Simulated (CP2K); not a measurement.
Cd2TeS under changes of volume

One of the cells (31.059 Å³/atom); the others are scaled copies at fixed shape and fractional positions:

```
Te Cd S
1.0
     4.44222    0.00000    0.00000
    -2.22111    3.84707    0.00000
     0.00000    0.00000    7.26964
Te Cd S
1 2 1
Direct
  0.00000 0.00000 0.63004
  0.00000 0.00000 0.02425
  0.66667 0.33333 0.47354
  0.66667 0.33333 0.12016
```

The cell comes from a database or a generator and needn't be the stable form of this composition.

| Property | Result |
| --- | --- |
| Program | CP2K 2026.2 |
| Functional | PBEsol |
| Potentials or basis | POTENTIAL_UZH Te GTH-PBE-q6, Cd GTH-PBE-q12, S GTH-PBE-q6; TZVP-MOLOPT-PBE-GTH basis |
| Density cutoff | 6123 eV |
| k mesh | 7 × 7 × 4 |
| Occupations | fermi-dirac, width 0.05 eV |
| Spin | no spin polarisation |

```tsv
volume (Å³/atom)	energy over the lowest point (meV/atom)	pressure (GPa)	largest force (eV/Å)
29.195	2.20	1.1	0.126
29.816	0.00	0.0	0.106
30.437	1.80	-0.9	0.088
31.059	?	?	?
31.680	15.68	-2.6	0.081
32.301	27.01	-3.3	0.110
32.922	40.82	-3.9	0.137
```

Task: What does the run at 31.059 Å³/atom give?

Result: Energy over the lowest point 7.16 meV/atom; pressure -1.8 GPa; largest force 0.072 eV/Å.

Worked out: A Birch-Murnaghan fit of order 3 (a polynomial in V^(-2/3)) to the other rows has its minimum at 29.84 Å³/atom with B0 = V·E''(V) = 49 GPa and B' = 4.7 at fixed shape and positions, which overstates the stiffness. It gives 7.17 meV/atom at 31.059 Å³/atom, against the run's 7.16, and -dE/dV = -1.8 GPa, against -1.8.

Energies are extrapolated to zero smearing.

Caveats: with these potentials and basis sets, volumes of gold and of layered tellurides can stand 1.5 % and more from those of plane-wave programs; the potentials were made for another functional, which shifts forces and pressure; the basis of atomic orbitals isn't converged, which shifts pressures, moduli and gaps.

Time and hardware: 7 timed runs behind this (PBEsol single point; inputs of 4 atoms) took 15 to 18 s of wall time each (median 16 s), on 3 MPI ranks of Arm Neoverse V1. Launch command: `OMP_NUM_THREADS=1 mpirun -n 3 cp2k.psmp -i cd2tes_eos.inp -o cd2tes_eos.out`. The hosts were shared, so the times are rough.
